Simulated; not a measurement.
# GaGe: one candidate structure, part 2 of 2

Where does GaGe go from the start given, structure listed in a database for this formula (F-43m, No. 216)?

DFT r2SCAN, scalar-relativistic, plane waves, PAW. The steps go on from the part before.

### 3 Full relaxation

File input.yaml:

```yaml
crystal:
  lattice:
    - [0.0, 2.897844, 2.897844]
    - [2.897844, 0.0, 2.897844]
    - [2.897844, 2.897844, 0.0]
  atoms:
    - { symbol: Ga, position: [0.75, 0.75, 0.75] }
    - { symbol: Ge, position: [0.0, 0.0, 0.0] }
basis:
  ecutwfc: 500
kpoints:
  mp_grid: { grid: [16, 16, 16] }
hamiltonian:
  xc: r2scan
scf:
  occupations: { method: gaussian, width: 0.1 }
output:
  forces: true
  stress: true
  eigenvalues: true
  write_density: true
  write_potential: true
  elf: true
  volumetric_format: npy
relax:
  adjacent_minimum: "off"
  f_tol: 0.01
  max_steps: 80
  cell: { stress_tol: 0.05 }
```

Launch:

```console
> dft run input.yaml --threads 1 --pin off --max-ram 2560MiB --backend cpu --events-out ev --progress --plain --runs-dir out
```

Log:

```text
Warning: RAYON_NUM_THREADS=1 ignored (pool sized by the plan → 1); use --threads N
Engine: dft, x86_64-unknown-linux-gnu
Pseudopotentials: kind: paw
Pseudopotential: Ga, paw, valence charge 13, recommended cutoff 500 eV (meta_gga), Ga.paw
Pseudopotential: Ge, paw, valence charge 14, recommended cutoff 500 eV (meta_gga), Ge.paw
Functional definition: r2SCAN
  parameter k0 = 0.174
  parameter k1 = 0.065
  parameter a1 = 4.9479
  exchange = r2scan_x(k0 = k0, k1 = k1, a1 = a1)
  correlation = r2scan_c
Crystal: 2 atoms, lattice volume = 48.669 Å³
Basis set: ecut = 500 eV, 1243 PW (Γ), exchange–correlation on 120×120×120 points (64 copies of the dense FFT grid, shifted against one another)
Bands: 18, of which v1, the nominal top of the filled ones, is band 14 counted from 1 (13 counted from 0)
Symmetry: 24 space group operations
Space group: F-43m (ITA 216), of the structure as read, at distance tolerance 3.7e-5 Å
k-points: 145 of 4096 (time reversal used)
Non-local potential: Ga, projectors of the file, l = 0: 2, l = 1: 2, l = 2: 3, l = 3: 1
Non-local potential: Ge, projectors of the file, l = 0: 2, l = 1: 2, l = 2: 3, l = 3: 1
PAW form: soft (Blöchl's): semilocal exchange-correlation on the pseudo side does not see the compensation charge
PAW frozen core: Ga, regenerated for the run's functional (the file was generated under x = pbe(κ = 0.804, μ = 0.2195149727645171), c = pbe(β = 0.06672455060314922))
PAW frozen core: Ge, regenerated for the run's functional (the file was generated under x = pbe(κ = 0.804, μ = 0.2195149727645171), c = pbe(β = 0.06672455060314922))
PAW one-centre angular grid: Ga, 590 points (default); XC on 160 Gauss nodes
PAW one-centre angular grid: Ge, 590 points (default); XC on 160 Gauss nodes
Initial density: superposition of atomic densities (neutral atoms: chi_scale 0, normalization atom), corrected by the library's trained network
Initial wavefunctions: pseudopotential atomic-orbital guess
Functional: x = r2scan, c = r2scan; τ floored in thin density (d = 2e-4 eV/Å³)
SCF iter   1: F=—  HF=-8092.800152 eV  |F-HF|=—  |Δ(HF+E_count)|=         —  Δρ=7.80e-3  dr2=1.13e-2  dr2_τ=2.31e-3  ethr=1.77e-3  ⟨swp⟩=5.5  Hψ=12327  notcnv=0
preconditioner: auto → LDOS  [metal: Δε(μ)=0.018 eV  Ē_g=21.411 eV  σ=0.100 eV  W_gap=0.10  n_scr=14 (ndim 8)  ℏωp=27.7 eV  f_vac=0.062  D(μ)=1.34/eV (n_scr^D=14)  β→1.0]
SCF iter   2: F=—  HF=-8092.820887 eV  |F-HF|=—  |Δ(HF+E_count)|=   2.07e-2  Δρ=7.56e-3  dr2=1.61e-2  dr2_τ=1.50e-4  ethr=4.18e-5  ⟨swp⟩=2.0  Hψ=6337  notcnv=0  defer=44
SCF iter   3: F=—  HF=-8092.800163 eV  |F-HF|=—  |Δ(HF+E_count)|=   2.07e-2  Δρ=6.56e-4  dr2=9.00e-5  dr2_τ=8.67e-7  ethr=4.18e-5  ⟨swp⟩=2.0  Hψ=5174  notcnv=0  defer=44
SCF iter   4: F=—  HF=-8092.800188 eV  |F-HF|=—  |Δ(HF+E_count)|=   2.51e-5  Δρ=4.33e-4  dr2=7.15e-5  dr2_τ=5.42e-7  ethr=3.33e-7  ⟨swp⟩=2.0  Hψ=4520  notcnv=0  defer=44
SCF iter   5: F=—  HF=-8092.800124 eV  |F-HF|=—  |Δ(HF+E_count)|=   6.39e-5  Δρ=1.91e-4  dr2=1.43e-5  dr2_τ=1.61e-8  ethr=2.65e-7  ⟨swp⟩=2.0  Hψ=4412  notcnv=0  defer=44
SCF iter   6: F=—  HF=-8092.800110 eV  |F-HF|=—  |Δ(HF+E_count)|=   1.43e-5  Δρ=4.63e-5  dr2=8.64e-7  dr2_τ=1.03e-9  ethr=5.29e-8  ⟨swp⟩=2.0  Hψ=4500  notcnv=0  defer=44
SCF iter   7: F=-8092.800109 eV  HF=-8092.800109 eV  |F-HF|=2.59e-8  |Δ(HF+E_count)|=   8.23e-7  Δρ=5.08e-6  dr2=1.05e-8  dr2_τ=1.99e-11  ethr=3.70e-10  ⟨swp⟩=7.0  Hψ=17125  notcnv=0
SCF 1 converged in 7 iterations: F = -8092.800109 eV  dr2 = 1.05e-8
relax step   1: F+E_penalty+E_count = -8092.80010868 eV  Δ(F+E_penalty+E_count) = +0.000e0 eV  max|allowed force component| = 2.313e-16 eV/Å  Δτ_max = 0.0000 Å  P = -2.355 GPa  Ω = 48.669 Å³  (7 SCF iters, dr2 threshold 1.00e-7 eV, accepted)
Crystal: 2 atoms, lattice volume = 46.970 Å³
Initial density: handed on by an earlier stage of this run
Initial wavefunctions: those handed on with the density
iter 1 solved again at ethr=1.63e-6 eV; its pass at ethr=3.10e-3 eV (dr2=4.39e-4 eV) is discarded
SCF iter   1: F=—  HF=-8092.805480 eV  |F-HF|=—  |Δ(HF+E_count)|=         —  Δρ=9.66e-4  dr2=4.45e-4  dr2_τ=2.51e-3  ethr=1.63e-6  ⟨swp⟩=1.5  Hψ=14760  notcnv=0
preconditioner: auto → LDOS  [metal: Δε(μ)=0.007 eV  Ē_g=21.419 eV  σ=0.100 eV  W_gap=0.04  n_scr=14 (ndim 8)  ℏωp=28.2 eV  f_vac=0.039  D(μ)=1.27/eV (n_scr^D=14)  β→1.0]
SCF iter   2: F=—  HF=-8092.816369 eV  |F-HF|=—  |Δ(HF+E_count)|=   1.09e-2  Δρ=5.63e-4  dr2=1.03e-4  dr2_τ=8.85e-7  ethr=1.63e-6  ⟨swp⟩=3.0  Hψ=5900  notcnv=0
SCF iter   3: F=—  HF=-8092.816410 eV  |F-HF|=—  |Δ(HF+E_count)|=   4.07e-5  Δρ=1.46e-4  dr2=1.25e-5  dr2_τ=1.41e-7  ethr=3.82e-7  ⟨swp⟩=3.0  Hψ=4568  notcnv=0
SCF iter   4: F=—  HF=-8092.816417 eV  |F-HF|=—  |Δ(HF+E_count)|=   7.35e-6  Δρ=1.36e-4  dr2=5.02e-6  dr2_τ=3.93e-8  ethr=4.65e-8  ⟨swp⟩=2.0  Hψ=4554  notcnv=0
SCF iter   5: F=—  HF=-8092.816411 eV  |F-HF|=—  |Δ(HF+E_count)|=   6.08e-6  Δρ=3.59e-5  dr2=3.14e-7  dr2_τ=5.97e-9  ethr=1.86e-8  ⟨swp⟩=2.0  Hψ=4552  notcnv=0
SCF iter   6: F=-8092.816411 eV  HF=-8092.816412 eV  |F-HF|=1.29e-7  |Δ(HF+E_count)|=   3.20e-7  Δρ=1.22e-5  dr2=6.36e-8  dr2_τ=6.05e-10  ethr=7.41e-10  ⟨swp⟩=8.7  Hψ=17795  notcnv=0
SCF 2 converged in 6 iterations: F = -8092.816411 eV  dr2 = 6.36e-8
relax step   2: F+E_penalty+E_count = -8092.81641146 eV  Δ(F+E_penalty+E_count) = -1.630e-2 eV  max|allowed force component| = 4.163e-17 eV/Å  Δτ_max = 0.0000 Å  P = -0.546 GPa  Ω = 46.970 Å³  energy of the carried Pulay correction = +5.510e-4 eV  (6 SCF iters, dr2 threshold 2.00e-7 eV, accepted)
Crystal: 2 atoms, lattice volume = 46.480 Å³
iter 1 solved again at ethr=1.80e-7 eV; its pass at ethr=3.10e-3 eV (dr2=4.86e-5 eV) is discarded
SCF iter   1: F=—  HF=-8092.816330 eV  |F-HF|=—  |Δ(HF+E_count)|=         —  Δρ=2.99e-4  dr2=4.12e-5  dr2_τ=2.24e-4  ethr=1.80e-7  ⟨swp⟩=2.2  Hψ=14604  notcnv=0
preconditioner: auto → LDOS  [metal: Δε(μ)=0.016 eV  Ē_g=21.462 eV  σ=0.100 eV  W_gap=0.09  n_scr=14 (ndim 8)  ℏωp=28.3 eV  f_vac=0.043  D(μ)=1.25/eV (n_scr^D=14)  β→1.0]
SCF iter   2: F=—  HF=-8092.817327 eV  |F-HF|=—  |Δ(HF+E_count)|=   9.98e-4  Δρ=1.66e-4  dr2=9.18e-6  dr2_τ=8.21e-8  ethr=1.52e-7  ⟨swp⟩=3.0  Hψ=5694  notcnv=0
SCF iter   3: F=—  HF=-8092.817331 eV  |F-HF|=—  |Δ(HF+E_count)|=   3.66e-6  Δρ=4.80e-5  dr2=1.27e-6  dr2_τ=1.52e-8  ethr=3.40e-8  ⟨swp⟩=2.0  Hψ=4547  notcnv=0
SCF iter   4: F=—  HF=-8092.817331 eV  |F-HF|=—  |Δ(HF+E_count)|=   3.67e-7  Δρ=3.70e-5  dr2=3.45e-7  dr2_τ=3.39e-9  ethr=4.69e-9  ⟨swp⟩=2.0  Hψ=4553  notcnv=0
SCF iter   5: F=-8092.817331 eV  HF=-8092.817331 eV  |F-HF|=1.74e-7  |Δ(HF+E_count)|=   3.42e-7  Δρ=1.54e-5  dr2=5.57e-8  dr2_τ=3.80e-10  ethr=7.41e-10  ⟨swp⟩=8.6  Hψ=18105  notcnv=0
SCF 3 converged in 5 iterations: F = -8092.817331 eV  dr2 = 5.57e-8
  Residual-converged pass: ⟨swp⟩=1.0  Hψ=3197  notcnv=0  max |occ|·‖R‖ = 7.1e-9 eV (tolerance 1.0e-8 eV)  dr2=5.57e-8  dr2_τ=3.80e-10  dr2_onsite=1.72e-7  max |Δocc| = 3.3e-10
relax step   3: F+E_penalty+E_count = -8092.81733098 eV  Δ(F+E_penalty+E_count) = -9.195e-4 eV  max|allowed force component| = 7.401e-17 eV/Å  Δτ_max = 0.0000 Å  P = +0.056 GPa  Ω = 46.480 Å³  energy of the carried Pulay correction = +7.133e-4 eV  (5 SCF iters, dr2 threshold 2.00e-7 eV, accepted)
Crystal: 2 atoms, lattice volume = 46.526 Å³
iter 1 solved again at ethr=1.68e-9 eV; its pass at ethr=3.10e-3 eV (dr2=4.52e-7 eV) is discarded
SCF iter   1: F=—  HF=-8092.817315 eV  |F-HF|=—  |Δ(HF+E_count)|=         —  Δρ=3.31e-5  dr2=3.43e-7  dr2_τ=1.96e-6  ethr=1.68e-9  ⟨swp⟩=2.1  Hψ=14250  notcnv=0
preconditioner: auto → LDOS  [metal: Δε(μ)=0.016 eV  Ē_g=21.455 eV  σ=0.100 eV  W_gap=0.09  n_scr=14 (ndim 8)  ℏωp=28.3 eV  f_vac=0.043  D(μ)=1.25/eV (n_scr^D=14)  β→1.0]
SCF iter   2: F=—  HF=-8092.817324 eV  |F-HF|=—  |Δ(HF+E_count)|=   8.75e-6  Δρ=2.54e-5  dr2=1.37e-7  dr2_τ=1.78e-9  ethr=1.27e-9  ⟨swp⟩=2.0  Hψ=4566  notcnv=0
SCF iter   3: F=—  HF=-8092.817324 eV  |F-HF|=—  |Δ(HF+E_count)|=   1.13e-7  Δρ=8.53e-6  dr2=3.61e-8  dr2_τ=2.23e-10  ethr=5.08e-10  ⟨swp⟩=2.0  Hψ=4552  notcnv=0
SCF iter   4: F=-8092.817324 eV  HF=-8092.817324 eV  |F-HF|=1.90e-9  |Δ(HF+E_count)|=   4.15e-9  Δρ=2.35e-6  dr2=2.68e-9  dr2_τ=5.75e-11  ethr=2.93e-11  ⟨swp⟩=5.0  Hψ=14689  notcnv=0
SCF 4 converged in 4 iterations: F = -8092.817324 eV  dr2 = 2.68e-9
relax step   4: F+E_penalty+E_count = -8092.81732370 eV  Δ(F+E_penalty+E_count) = +7.278e-6 eV  max|allowed force component| = 4.857e-17 eV/Å  Δτ_max = 0.0000 Å  P = -0.001 GPa  Ω = 46.526 Å³  energy of the carried Pulay correction = +6.982e-4 eV  (4 SCF iters, dr2 threshold 7.92e-9 eV, accepted)
Initial wavefunctions: pseudopotential atomic-orbital guess (no wavefunctions were taken with the density)
iter 1 solved again at ethr=1.15e-7 eV; its pass at ethr=3.10e-3 eV (dr2=3.12e-5 eV) is discarded
SCF iter   1: F=—  HF=-8092.816699 eV  |F-HF|=—  |Δ(HF+E_count)|=         —  Δρ=5.60e-5  dr2=4.83e-7  dr2_τ=4.87e-7  ethr=1.15e-7  ⟨swp⟩=2.3  Hψ=18300  notcnv=0
preconditioner: auto → LDOS  [metal: Δε(μ)=0.016 eV  Ē_g=21.456 eV  σ=0.100 eV  W_gap=0.09  n_scr=14 (ndim 8)  ℏωp=28.3 eV  f_vac=0.043  D(μ)=1.25/eV (n_scr^D=14)  β→1.0]
SCF iter   2: F=—  HF=-8092.816700 eV  |F-HF|=—  |Δ(HF+E_count)|=   3.71e-7  Δρ=2.16e-5  dr2=1.02e-7  dr2_τ=2.19e-9  ethr=1.79e-9  ⟨swp⟩=2.0  Hψ=4546  notcnv=0
SCF iter   3: F=—  HF=-8092.816700 eV  |F-HF|=—  |Δ(HF+E_count)|=   9.84e-8  Δρ=1.60e-5  dr2=6.48e-8  dr2_τ=7.75e-10  ethr=3.77e-10  ⟨swp⟩=2.0  Hψ=4558  notcnv=0
SCF iter   4: F=—  HF=-8092.816700 eV  |F-HF|=—  |Δ(HF+E_count)|=   7.73e-8  Δρ=5.07e-6  dr2=6.87e-9  dr2_τ=2.14e-11  ethr=2.40e-10  ⟨swp⟩=2.0  Hψ=4136  notcnv=0
SCF iter   5: F=—  HF=-8092.816700 eV  |F-HF|=—  |Δ(HF+E_count)|=   9.56e-9  Δρ=1.13e-6  dr2=3.55e-10  dr2_τ=2.99e-12  ethr=2.54e-11  ⟨swp⟩=2.0  Hψ=4545  notcnv=0
SCF iter   6: F=-8092.816700 eV  HF=-8092.816700 eV  |F-HF|=7.28e-12  |Δ(HF+E_count)|=  2.01e-10  Δρ=2.04e-7  dr2=1.86e-11  dr2_τ=1.65e-13  ethr=1.00e-12  ⟨swp⟩=4.0  Hψ=12826  notcnv=0
SCF 5 converged in 6 iterations: F = -8092.816700 eV  dr2 = 1.86e-11
relax step   5: F+E_penalty+E_count = -8092.81669958 eV  Δ(F+E_penalty+E_count) = +6.241e-4 eV  max|allowed force component| = 7.633e-17 eV/Å  Δτ_max = 0.0000 Å  P = -0.013 GPa  Ω = 46.526 Å³  stress off target by 1.27e-2 GPa  SCF on the basis re-selected at this cell (its energy is not comparable with the rows above)  (6 SCF iters)
basis re-selected at this cell: Δ(F+E_penalty+E_count) = +6.241e-4 eV, ΔP = -0.011 GPa vs the last step (what re-selecting the basis moved, of the pressure what is left beyond the Pulay correction that the steps carried, after the strain that the cell walked since its last selection, with what the two solves' SCF thresholds leave and, on support functions, any second-order correction that the steps lacked; it is no measure of the basis error at this ecutwfc). This SCF's stress stands 1.27e-2 GPa from its target on what of the cell is left free (relax.cell.stress_tol is 5.00e-2 GPa) and its largest allowed force component is 7.63e-17 eV/Å (relax.f_tol is 1.00e-2 eV/Å): within both
SCF converged after 6 iterations
Free energy (F): -8092.816700 eV
Harris-Foulkes:  -8092.816700 eV  (|F-HF|=7.28e-12)
Internal energy: -8092.810439 eV  (E = F + TS)
E sigma→0 (E₀):  -8092.813569 eV
Entropy (-TS):   -0.006260 eV (-3.130 meV/atom)
Fermi energy:    6.597141 eV
--- Per-component energies (eV) ---
  E_band       = -244.918596
  E_kinetic    = 225.021510
  E_local      = -4581.921594  (includes V_loc(G=0)·N_el)
  E_nonlocal   = 843.324323
  E_hartree    = 2065.987784
  E_xc         = -131.183550
  E_vxc        = -127.248257  (∫ρ·V_xc dr)
  E_paw        = -4033.828642  (= ΣΔE_a)
  E_vpaw       = -743.244866  (= ΣTr[D̂ρ^β])
  E_aug_tail   = -0.000031  (compensation charges beyond the density's cutoff)
  E_vtau       = 7.174842  (kinetic-family band-sum trace: ∫τ·v_τ [+ j·A + Jᵃ·Aᵃ] dr)
  E_ewald      = -2478.471404
  E_core_change = -1.738836  (= ΣΔE_core)
  E_smearing   = -0.006260  (= −TS)
  E_closure    = 0.000000  (closes the sum)
  Σ components = -8092.816700   (vs F -8092.816700, Δ=0.00e0)
--- Forces (eV/Å), atoms counted from 1 ---
  atom   1  Ga    -0.00000000    -0.00000000    -0.00000000
  atom   2  Ge    -0.00000000     0.00000000     0.00000000
  max |Σ_I F_I| component: 5.55e-17 eV/Å
--- Stress (GPa, compression-positive) ---
       -0.012690       0.000000       0.000000
        0.000000      -0.012690       0.000000
        0.000000       0.000000      -0.012690
  P = ⅓ Tr σ = -0.0127 GPa (-0.127 kbar)
--- Band table (eV; the first three rows and the last of 145) ---
  k-point 0: bands = ["-17.8737", "-17.8737", "-17.8737", "-17.8483", "-17.8483", "-8.1661", "-8.1661", "-8.1661", "-8.0917", "-8.0917", "-4.6189", "8.4734", "8.4734", "8.4734", "9.6706", "11.3413", "11.3413", "11.3413"]
  k-point 1: bands = ["-17.8737", "-17.8736", "-17.8736", "-17.8482", "-17.8482", "-8.1674", "-8.1652", "-8.1652", "-8.0918", "-8.0918", "-4.5682", "7.6688", "8.3752", "8.3752", "10.1130", "11.4735", "11.4735", "11.5756"]
  k-point 2: bands = ["-17.8737", "-17.8732", "-17.8732", "-17.8481", "-17.8481", "-8.1713", "-8.1627", "-8.1627", "-8.0920", "-8.0920", "-4.4173", "6.4143", "8.1352", "8.1352", "10.2087", "11.7949", "11.7949", "12.4194"]
  k-point 144: bands = ["-17.8732", "-17.8713", "-17.8663", "-17.8490", "-17.8453", "-8.2147", "-8.1353", "-8.1254", "-8.1014", "-8.0904", "-1.1460", "0.6782", "4.2610", "4.3812", "12.9508", "13.1015", "13.4751", "13.6549"]
--- Relaxed structure (4 steps of the walk, 4 accepted, 1 SCFs on fresh bases) ---
  F+E_penalty+E_count = -8092.81669958 eV   max|allowed force component| = 7.633e-17 eV/Å   (the final SCF, on the basis selected at the relaxed cell)
  cell:  # Å, volume = 46.5257 Å³
    - [-2.706916392475782e-33, 2.8546593100744935, 2.8546593100744935]
    - [2.8546593100744935, 8.814993616909371e-33, 2.8546593100744935]
    - [2.8546593100744935, 2.8546593100744935, 4.6558961950583456e-33]
  atoms:
    - { symbol: Ga, position: [0.7500000000000001, 0.7500000000000001, 0.7500000000000001] }
    - { symbol: Ge, position: [2.706892492945507e-34, -3.648420316578727e-34, -3.1084264177302625e-34] }
```

Run time: 1.7 min. Hardware: 1 thread of Intel Xeon 6975P-C (Granite Rapids), shared host; peak memory 0.66 GiB.

The steps of the relaxation:

| step | energy from step 1 (eV/cell) | largest force component (eV/Å) | pressure (GPa) | volume (Å³) |
| --- | --- | --- | --- | --- |
| 1 | 0.0000 | 0.0000 | -2.35 | 48.67 |
| 2 | -0.0163 | 0.0000 | -0.55 | 46.97 |
| 3 | -0.0172 | 0.0000 | 0.06 | 46.48 |
| 4 | -0.0172 | 0.0000 | 0.00 | 46.53 |
| 5 | -0.0166 | 0.0000 | -0.01 | 46.53 |

Step 1 is the start. Step 5 repeats the geometry before it on a plane-wave basis chosen anew for that cell, so its energy need not be comparable with the rows above.

Lengths and angles in the start's conventional setting:

|  | before | after | change |
| --- | --- | --- | --- |
| a (Å) | 5.796 | 5.709 | -1.5 % |
| b (Å) | 5.796 | 5.709 | -1.5 % |
| c (Å) | 5.796 | 5.709 | -1.5 % |
| volume (Å³/atom) | 24.33 | 23.26 | -4.4 % |
| shortest distance (Å) | 2.510 | 2.472 | -1.5 % |
| space group (0.01 Å) | F-43m | F-43m | same |

Forces and stress were held to the start's 24 operations: a distortion of lower symmetry was not tested.

The maps below are laid out on this run's own conventional cell (a, b, c = 5.709, 5.709, 5.709 Å).

Density in a lattice plane of the grid's cell (edges 5.71 and 5.71 Å, at 0.000 of the third edge), which holds Ge.

Ten even steps from '0' (0.02 e/Å³) to '9' (56.72 e/Å³):
```
420000000000000000000002
000000000000000000000000
000000000000000000000000
000000000000000000000000
000000000000000000000000
000000000000000000000000
000000000000000000000000
000000000000000000000000
000000000002420000000000
000000000015951000000000
000000000002420000000000
000000000000000000000000
000000000000000000000000
000000000000000000000000
000000000000000000000000
000000000000000000000000
000000000000000000000000
000000000000000000000000
420000000000000000000002
951000000000000000000015
```
Columns run along the first of these edges and rows up along the second, over one cell in 24 and 20 even steps from the bottom left corner. Atoms in the plane (fractional): Ge at (0.00, 0.00), Ge at (0.50, 0.50).

ELF in the same plane.

Ten even steps from ' ' (0.01) to '@' (0.59):
```
    ::++##%%##==::              ::==##%%##++--  
::--++##%%@@##==::..          ..::==##@@%%##++--
****##@@@@%%**==--::::......::::--==**%%@@@@##**
%%%%@@@@%%##**++==================++**##%%@@@@%%
########****++****##############****++****######
==========++**##%%@@@@%%%%%%@@@@%%##**++========
....::::--==**%%@@@@##******##@@@@%%**==--::::..
      ..::==##@@%%##++--::--++##%%@@##==::..    
        ::==##%%##++::      --++##%%##==::      
        ::==##%%##++..  ==  ..++##%%##==::      
        ::==##%%##++--      ::++##%%##==::      
      ..::==##@@%%##++--::--++##%%@@##==::..    
....::::--==**%%@@@@##******##@@@@%%**==--::::..
==========++**##%%@@@@%%%%%%@@@@%%##**++========
########****++****##############****++****######
%%%%@@@@%%##**++==================++**##%%@@@@%%
****##@@@@%%**==--::::......::::--==**%%@@@@##**
::--++##%%@@##==::..          ..::==##@@%%##++--
    --++##%%##==::              ::==##%%##++::  
==  ..++##%%##==::              ::==##%%##++..  
```
Columns run along the first of these edges and rows up along the second, over one cell in 24 and 20 even steps from the bottom left corner. Atoms in the plane (fractional): Ge at (0.00, 0.00), Ge at (0.50, 0.50).

Both are smooth fields of the valence electrons: close to the nuclei they are not physical.

Outside the cores ELF peaks at 0.66 on the Ge–Ga line, 1.3 Å from Ge.

### 4 Results

The summary covers parts 1 to 2. Changes of volume or cell count from the first structure of part 1.

Formation energies count from the elements, computed with the same settings in runs not shown here.

```
                          quantity                                                                      value
               cell (conventional)  a = 5.709 Å, b = 5.709 Å, c = 5.709 Å, α = 90.00°, β = 90.00°, γ = 90.00°
                       space group                                                            F-43m (No. 216)
                            volume                                                              23.26 Å³/atom
                   gap on the mesh                                                               none (metal)
formation energy from the elements                                                             +0.179 eV/atom
```

In words: The space group stayed F-43m, and from the first guess the volume went from 24.33 to 23.26 Å³/atom. The formation energy of +0.18 eV/atom is positive, so the elements lie lower than this structure; another structure of the compound can lie lower.
